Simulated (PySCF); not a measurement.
# Sm⁴⁰⁺, Sm⁴¹⁺: ionisation energy in even-tempered 18s12p7d4f3g, part 2 of 2

Wanted: the ionisation energy of samarium, up a ladder of methods.

PySCF 2.14.0; even-tempered 18s12p7d4f3g, the spin-free X2C one-electron Hamiltonian (Gaussian nucleus). The scripts are equivalent inputs of a driver's runs. Earlier steps stand in the parts before.

## Step 3: Sm⁴¹⁺: the ladder of methods

#### UHF

File input.py:

```python
from pyscf import gto, scf, dft, mp, cc
mol = gto.M(atom="Sm 0 0 0", charge=41, spin=3, symmetry="D2h",
            basis=gto.etbs([(0, 18, 7.7, 2.5), (1, 12, 10, 2.5), (2, 7, 10, 2.5), (3, 4, 37, 2.7), (4, 3, 55, 2.7)]),
            nucmod="G")
mf = scf.UHF(mol).sfx2c1e()
mf.irrep_nelec = {'Ag': (3, 3), 'B1g': (1, 0), 'B2g': (1, 0), 'B3g': (1, 0), 'B1u': (2, 2), 'B2u': (2, 2), 'B3u': (2, 2)}
mf.kernel()
```

Output:

```text
damping factor = 0
level_shift factor = 0
DIIS = <class 'pyscf.scf.diis.CDIIS'>
diis_start_cycle = 1
diis_space = 10
diis_damp = 0
SCF conv_tol = 1e-09
SCF conv_tol_grad = None
number electrons alpha = 12  beta = 9
cycle= 1 E= -9074.27803896426  delta_E= -0.0107  |g|= 0.0472  |ddm|= 0.0106
cycle= 2 E= -9074.27805744474  delta_E= -1.85e-05  |g|= 0.00208  |ddm|= 0.00051
cycle= 3 E= -9074.27805748334  delta_E= -3.86e-08  |g|= 1.42e-05  |ddm|= 2.54e-05
cycle= 4 E= -9074.27805748335  delta_E= -1.09e-11  |g|= 1.68e-07  |ddm|= 2.04e-07
converged SCF energy = -9074.27805748335  <S^2> = 3.7502234  2S+1 = 4.0001117
```

It used 9.4 s of CPU time after the integrals (shared host).

Orbital energies by shell (radii are means over both spins):

| shell | electrons | mean orbital energy (eV) | spread (eV) | rms radius (bohr) |
| --- | --- | --- | --- | --- |
| 1s α | 1 | -49354.2 | 0 | 0.0259 |
| 1s β | 1 | -49353.7 | 0 | 0.0259 |
| 2s α | 1 | -10041.0 | 0 | 0.104 |
| 2s β | 1 | -10018.1 | 0 | 0.104 |
| 2p α | 3 | -9212.9 | 0 | 0.0931 |
| 2p β | 3 | -9190.1 | 0 | 0.0931 |
| 3s α | 1 | -3696.2 | 0 | 0.256 |
| 3s β | 1 | -3670.6 | 0 | 0.256 |
| 3p α | 3 | -3430.3 | 0 | 0.253 |
| 3p β | 3 | -3398.1 | 0 | 0.253 |
| 3d α | 3 | -3132.2 | 0 | 0.225 |

⟨S²⟩ = 3.750, ⟨L²⟩ = 12.00.

Spin-orbit constants on these orbitals (cm⁻¹; bare nucleus, screened nucleus, mean field): 3d 123000, 103100, 102100. To first order in LS coupling the lowest level has J = 3/2 and lies 25.3 eV below the centre of the term.

Spin-orbit coupling is strong in this species (close to jj coupling), so the high-spin LS determinant is a model state, not a physical level.

#### LDA

input.py, as changed from the run before:

```diff
@@ -4,3 +4,3 @@
             nucmod="G")
-mf = scf.UHF(mol).sfx2c1e()
+mf = dft.UKS(mol, xc="LDA,VWN").sfx2c1e()
 mf.irrep_nelec = {'Ag': (3, 3), 'B1g': (1, 0), 'B2g': (1, 0), 'B3g': (1, 0), 'B1u': (2, 2), 'B2u': (2, 2), 'B3u': (2, 2)}
```

Output:

```text
damping factor = 0
level_shift factor = 0
DIIS = <class 'pyscf.scf.diis.CDIIS'>
diis_start_cycle = 1
diis_space = 10
diis_damp = 0
SCF conv_tol = 1e-09
SCF conv_tol_grad = None
number electrons alpha = 12  beta = 9
XC functionals = LDA,VWN
    P. A. M. Dirac.,  Math. Proc. Cambridge Philos. Soc. 26, 376 (1930)
    F. Bloch.,  Z. Phys. 57, 545 (1929)
    S. H. Vosko, L. Wilk, and M. Nusair.,  Can. J. Phys. 58, 1200 (1980)
cycle= 1 E= -9067.28490856835  delta_E= -0.0221  |g|= 0.0676  |ddm|= 0.0448
cycle= 2 E= -9067.28491524901  delta_E= -6.68e-06  |g|= 0.00474  |ddm|= 0.000612
cycle= 3 E= -9067.28491532817  delta_E= -7.92e-08  |g|= 0.000235  |ddm|= 8.01e-05
cycle= 4 E= -9067.28491532854  delta_E= -3.69e-10  |g|= 4.34e-06  |ddm|= 6.08e-06
converged SCF energy = -9067.28491532854  <S^2> = 3.750037  2S+1 = 4.0000185
```

CPU time 0.96 s on a shared host, the integrals not counted.

#### PBE

input.py, as changed from the run before:

```diff
@@ -4,3 +4,3 @@
             nucmod="G")
-mf = dft.UKS(mol, xc="LDA,VWN").sfx2c1e()
+mf = dft.UKS(mol, xc="PBE").sfx2c1e()
 mf.irrep_nelec = {'Ag': (3, 3), 'B1g': (1, 0), 'B2g': (1, 0), 'B3g': (1, 0), 'B1u': (2, 2), 'B2u': (2, 2), 'B3u': (2, 2)}
```

Output:

```text
damping factor = 0
level_shift factor = 0
DIIS = <class 'pyscf.scf.diis.CDIIS'>
diis_start_cycle = 1
diis_space = 10
diis_damp = 0
SCF conv_tol = 1e-09
SCF conv_tol_grad = None
number electrons alpha = 12  beta = 9
XC functionals = PBE
    J. P. Perdew, K. Burke, and M. Ernzerhof.,  Phys. Rev. Lett. 77, 3865 (1996)
    J. P. Perdew, K. Burke, and M. Ernzerhof.,  Phys. Rev. Lett. 78, 1396 (1997)
    J. P. Perdew, K. Burke, and M. Ernzerhof.,  Phys. Rev. Lett. 77, 3865 (1996)
    J. P. Perdew, K. Burke, and M. Ernzerhof.,  Phys. Rev. Lett. 78, 1396 (1997)
cycle= 1 E= -9075.43746124339  delta_E= -0.0149  |g|= 0.0155  |ddm|= 0.0337
cycle= 2 E= -9075.43746197308  delta_E= -7.3e-07  |g|= 0.000459  |ddm|= 0.000284
cycle= 3 E= -9075.43746197514  delta_E= -2.05e-09  |g|= 5.97e-05  |ddm|= 1.79e-05
cycle= 4 E= -9075.43746197515  delta_E= -1.82e-11  |g|= 2.56e-06  |ddm|= 1.69e-06
converged SCF energy = -9075.43746197515  <S^2> = 3.7500521  2S+1 = 4.000026
```

CPU time 1.3 s on a shared host, the integrals not counted.

#### PBE0

input.py, as changed from the run before:

```diff
@@ -4,3 +4,3 @@
             nucmod="G")
-mf = dft.UKS(mol, xc="PBE").sfx2c1e()
+mf = dft.UKS(mol, xc="PBE0").sfx2c1e()
 mf.irrep_nelec = {'Ag': (3, 3), 'B1g': (1, 0), 'B2g': (1, 0), 'B3g': (1, 0), 'B1u': (2, 2), 'B2u': (2, 2), 'B3u': (2, 2)}
```

Output:

```text
damping factor = 0
level_shift factor = 0
DIIS = <class 'pyscf.scf.diis.CDIIS'>
diis_start_cycle = 1
diis_space = 10
diis_damp = 0
SCF conv_tol = 1e-09
SCF conv_tol_grad = None
number electrons alpha = 12  beta = 9
XC functionals = PBE0
    C. Adamo and V. Barone.,  J. Chem. Phys. 110, 6158 (1999)
    M. Ernzerhof and G. E. Scuseria.,  J. Chem. Phys. 110, 5029 (1999)
cycle= 1 E= -9075.40879740124  delta_E= -0.01  |g|= 0.0189  |ddm|= 0.0249
cycle= 2 E= -9075.408799074  delta_E= -1.67e-06  |g|= 0.000424  |ddm|= 0.000452
cycle= 3 E= -9075.40879907553  delta_E= -1.53e-09  |g|= 4.24e-05  |ddm|= 1.17e-05
cycle= 4 E= -9075.40879907555  delta_E= -1.82e-11  |g|= 1.85e-06  |ddm|= 1.11e-06
converged SCF energy = -9075.40879907555  <S^2> = 3.7500815  2S+1 = 4.0000407
```

CPU time 2.5 s on a shared host, the integrals not counted.

#### r2SCAN

input.py, as changed from the run before:

```diff
@@ -4,3 +4,3 @@
             nucmod="G")
-mf = dft.UKS(mol, xc="PBE0").sfx2c1e()
+mf = dft.UKS(mol, xc="R2SCAN").sfx2c1e()
 mf.irrep_nelec = {'Ag': (3, 3), 'B1g': (1, 0), 'B2g': (1, 0), 'B3g': (1, 0), 'B1u': (2, 2), 'B2u': (2, 2), 'B3u': (2, 2)}
```

Output:

```text
damping factor = 0
level_shift factor = 0
DIIS = <class 'pyscf.scf.diis.CDIIS'>
diis_start_cycle = 1
diis_space = 10
diis_damp = 0
SCF conv_tol = 1e-09
SCF conv_tol_grad = None
number electrons alpha = 12  beta = 9
XC functionals = R2SCAN
    J. W. Furness, A. D. Kaplan, J. Ning, J. P. Perdew, and J. Sun.,  J. Phys. Chem. Lett. 11, 8208-8215 (2020)
    J. W. Furness, A. D. Kaplan, J. Ning, J. P. Perdew, and J. Sun.,  J. Phys. Chem. Lett. 11, 9248-9248 (2020)
    J. W. Furness, A. D. Kaplan, J. Ning, J. P. Perdew, and J. Sun.,  J. Phys. Chem. Lett. 11, 8208-8215 (2020)
    J. W. Furness, A. D. Kaplan, J. Ning, J. P. Perdew, and J. Sun.,  J. Phys. Chem. Lett. 11, 9248-9248 (2020)
cycle= 1 E= -9075.86246761122  delta_E= -0.0114  |g|= 0.0231  |ddm|= 0.0247
cycle= 2 E= -9075.86246967811  delta_E= -2.07e-06  |g|= 0.000676  |ddm|= 0.000452
cycle= 3 E= -9075.86246968041  delta_E= -2.3e-09  |g|= 6.89e-05  |ddm|= 1.48e-05
cycle= 4 E= -9075.86246968044  delta_E= -2.91e-11  |g|= 1.28e-06  |ddm|= 1.48e-06
converged SCF energy = -9075.86246968044  <S^2> = 3.7501105  2S+1 = 4.0000553
```

CPU time 2.8 s on a shared host, the integrals not counted.

#### MN15

input.py, as changed from the run before:

```diff
@@ -4,3 +4,3 @@
             nucmod="G")
-mf = dft.UKS(mol, xc="R2SCAN").sfx2c1e()
+mf = dft.UKS(mol, xc="MN15").sfx2c1e()
 mf.irrep_nelec = {'Ag': (3, 3), 'B1g': (1, 0), 'B2g': (1, 0), 'B3g': (1, 0), 'B1u': (2, 2), 'B2u': (2, 2), 'B3u': (2, 2)}
```

Output:

```text
damping factor = 0
level_shift factor = 0
DIIS = <class 'pyscf.scf.diis.CDIIS'>
diis_start_cycle = 1
diis_space = 10
diis_damp = 0
SCF conv_tol = 1e-09
SCF conv_tol_grad = None
number electrons alpha = 12  beta = 9
XC functionals = MN15
    H. S. Yu, X. He, S. L. Li, and D. G. Truhlar.,  Chem. Sci. 7, 5032-5051 (2016)
    H. S. Yu, X. He, S. L. Li, and D. G. Truhlar.,  Chem. Sci. 7, 5032-5051 (2016)
cycle= 1 E= -9083.54995139339  delta_E= -0.366  |g|= 2.68  |ddm|= 0.144
cycle= 2 E= -9083.55087399467  delta_E= -0.000923  |g|= 0.169  |ddm|= 0.00706
cycle= 3 E= -9083.55088583825  delta_E= -1.18e-05  |g|= 0.00621  |ddm|= 0.000992
cycle= 4 E= -9083.55088595468  delta_E= -1.16e-07  |g|= 0.000421  |ddm|= 0.00011
cycle= 5 E= -9083.5508859555  delta_E= -8.13e-10  |g|= 1.26e-05  |ddm|= 8.47e-06
converged SCF energy = -9083.5508859555  <S^2> = 3.7501394  2S+1 = 4.0000697
```

CPU time 4.8 s on a shared host, the integrals not counted.

#### BLYP

input.py, as changed from the run before:

```diff
@@ -4,3 +4,3 @@
             nucmod="G")
-mf = dft.UKS(mol, xc="MN15").sfx2c1e()
+mf = dft.UKS(mol, xc="BLYP").sfx2c1e()
 mf.irrep_nelec = {'Ag': (3, 3), 'B1g': (1, 0), 'B2g': (1, 0), 'B3g': (1, 0), 'B1u': (2, 2), 'B2u': (2, 2), 'B3u': (2, 2)}
```

Output:

```text
damping factor = 0
level_shift factor = 0
DIIS = <class 'pyscf.scf.diis.CDIIS'>
diis_start_cycle = 1
diis_space = 10
diis_damp = 0
SCF conv_tol = 1e-09
SCF conv_tol_grad = None
number electrons alpha = 12  beta = 9
XC functionals = BLYP
    A. D. Becke.,  Phys. Rev. A 38, 3098 (1988)
    C. Lee, W. Yang, and R. G. Parr.,  Phys. Rev. B 37, 785 (1988)
    B. Miehlich, A. Savin, H. Stoll, and H. Preuss.,  Chem. Phys. Lett. 157, 200 (1989)
cycle= 1 E= -9076.3802742975  delta_E= -0.0162  |g|= 0.0179  |ddm|= 0.0347
cycle= 2 E= -9076.38027619746  delta_E= -1.9e-06  |g|= 0.00184  |ddm|= 0.000517
cycle= 3 E= -9076.38027622151  delta_E= -2.4e-08  |g|= 0.000134  |ddm|= 5.22e-05
cycle= 4 E= -9076.3802762216  delta_E= -9.28e-11  |g|= 1.59e-06  |ddm|= 2.81e-06
converged SCF energy = -9076.3802762216  <S^2> = 3.7500496  2S+1 = 4.0000248
```

It used 1.3 s of CPU time after the integrals (shared host).

#### MP2 (outer shells)

input.py, as changed from the run before:

```diff
@@ -4,4 +4,5 @@
             nucmod="G")
-mf = dft.UKS(mol, xc="BLYP").sfx2c1e()
+mf = scf.UHF(mol).sfx2c1e()
 mf.irrep_nelec = {'Ag': (3, 3), 'B1g': (1, 0), 'B2g': (1, 0), 'B3g': (1, 0), 'B1u': (2, 2), 'B2u': (2, 2), 'B3u': (2, 2)}
 mf.kernel()
+mp.UMP2(mf, frozen=5).kernel()
```

No log was kept for this step.

It used 1.5 s of CPU time after the integrals (shared host).

With 11 electrons correlated, the MP2 correlation energy is -0.46957 hartree (-0.13748 same spin, -0.33209 opposite spin); the SCS form gives -0.44434. Largest pairs of shells: 3p-3p -0.2084, 3p-3d -0.1533, 3s-3p -0.0517, 3s-3d -0.0264, 3d-3d -0.0199.

Radial density 4πr²ρ of Sm⁴¹⁺ at UHF, without picture-change correction:

| r (bohr) | density | spin density |
| --- | --- | --- |
| 0.000542 | 2.22 | 0.000 |
| 0.000911 | 4.84 | 0.000 |
| 0.00153 | 10.3 | 0.000 |
| 0.00258 | 20.8 | -0.001 |
| 0.00433 | 38.9 | -0.001 |
| 0.00729 | 63.2 | -0.002 |
| 0.0123 | 82.1 | -0.001 |
| 0.0206 | 78.8 | 0.011 |
| 0.0347 | 73.4 | 0.161 |
| 0.0584 | 101 | 1.440 |
| 0.0982 | 77.3 | 7.319 |
| 0.165 | 53.8 | 15.570 |
| 0.278 | 40.4 | 7.948 |
| 0.467 | 2.12 | 0.360 |
| 0.786 | 0.00355 | 0.001 |

## Step 4: Orbital energies side by side

Highest occupied Hartree-Fock shell of each state: Sm⁴⁰⁺ 3d α at -3024.0 eV; Sm⁴¹⁺ 3d α at -3132.2 eV.

## Step 5: The energy differences

Ionisation energy: Sm⁴⁰⁺ [Ar] 3d4 (5D) → Sm⁴¹⁺ [Ar] 3d3 (4F).

| method | value (eV) | less the reference (eV) | CPU time, both states (s) |
| --- | --- | --- | --- |
| UHF | 3017.8 | -10.2 | 20 |
| LDA | 3017.3 | -10.7 | 1.9 |
| PBE | 3016.4 | -11.6 | 2.6 |
| PBE0 | 3017.2 | -10.8 | 5 |
| r2SCAN | 3016.3 | -11.7 | 5.6 |
| MN15 | 3019.0 | -9.0 | 10 |
| BLYP | 3016.2 | -11.8 | 2.6 |
| MP2 (outer shells) | 3018.3 | -9.7 | 22 |
| SCS-MP2 (outer shells) | 3017.8 | -10.2 | 22 |

Reference: 3028 ± 4 eV (theoretical estimate listed by NIST; NIST Atomic Spectra Database, ionization energies). Spin-orbit coupling is strong in these open shells (close to jj coupling). The scalar numbers leave it out, so it can dominate the gap to the real levels. For this ion Breit and QED terms and the two-electron picture change, all absent here, are large against electron correlation.

Times are CPU seconds on a shared host without the integrals; correlated rows include their Hartree-Fock run, whose time holds the symmetry-adapted start and any spin-orbit constants, while functionals begin from orbitals already made.

## Step 6: Results

This closing draws on all 2 parts.

| quantity | value |
| --- | --- |
| ionisation energy, Sm⁴⁰⁺ | UHF 3017.8, MP2 (outer shells) 3018.3 eV; reference 3028 ± 4 |

The methods span 2.794 eV, from BLYP (3016.2) to MN15 (3019.0). The reference is uncertain or not like for like (spin-orbit coupling or other relativistic terms), so no ranking of close methods is drawn. The basis is finite, and no extrapolation was made.
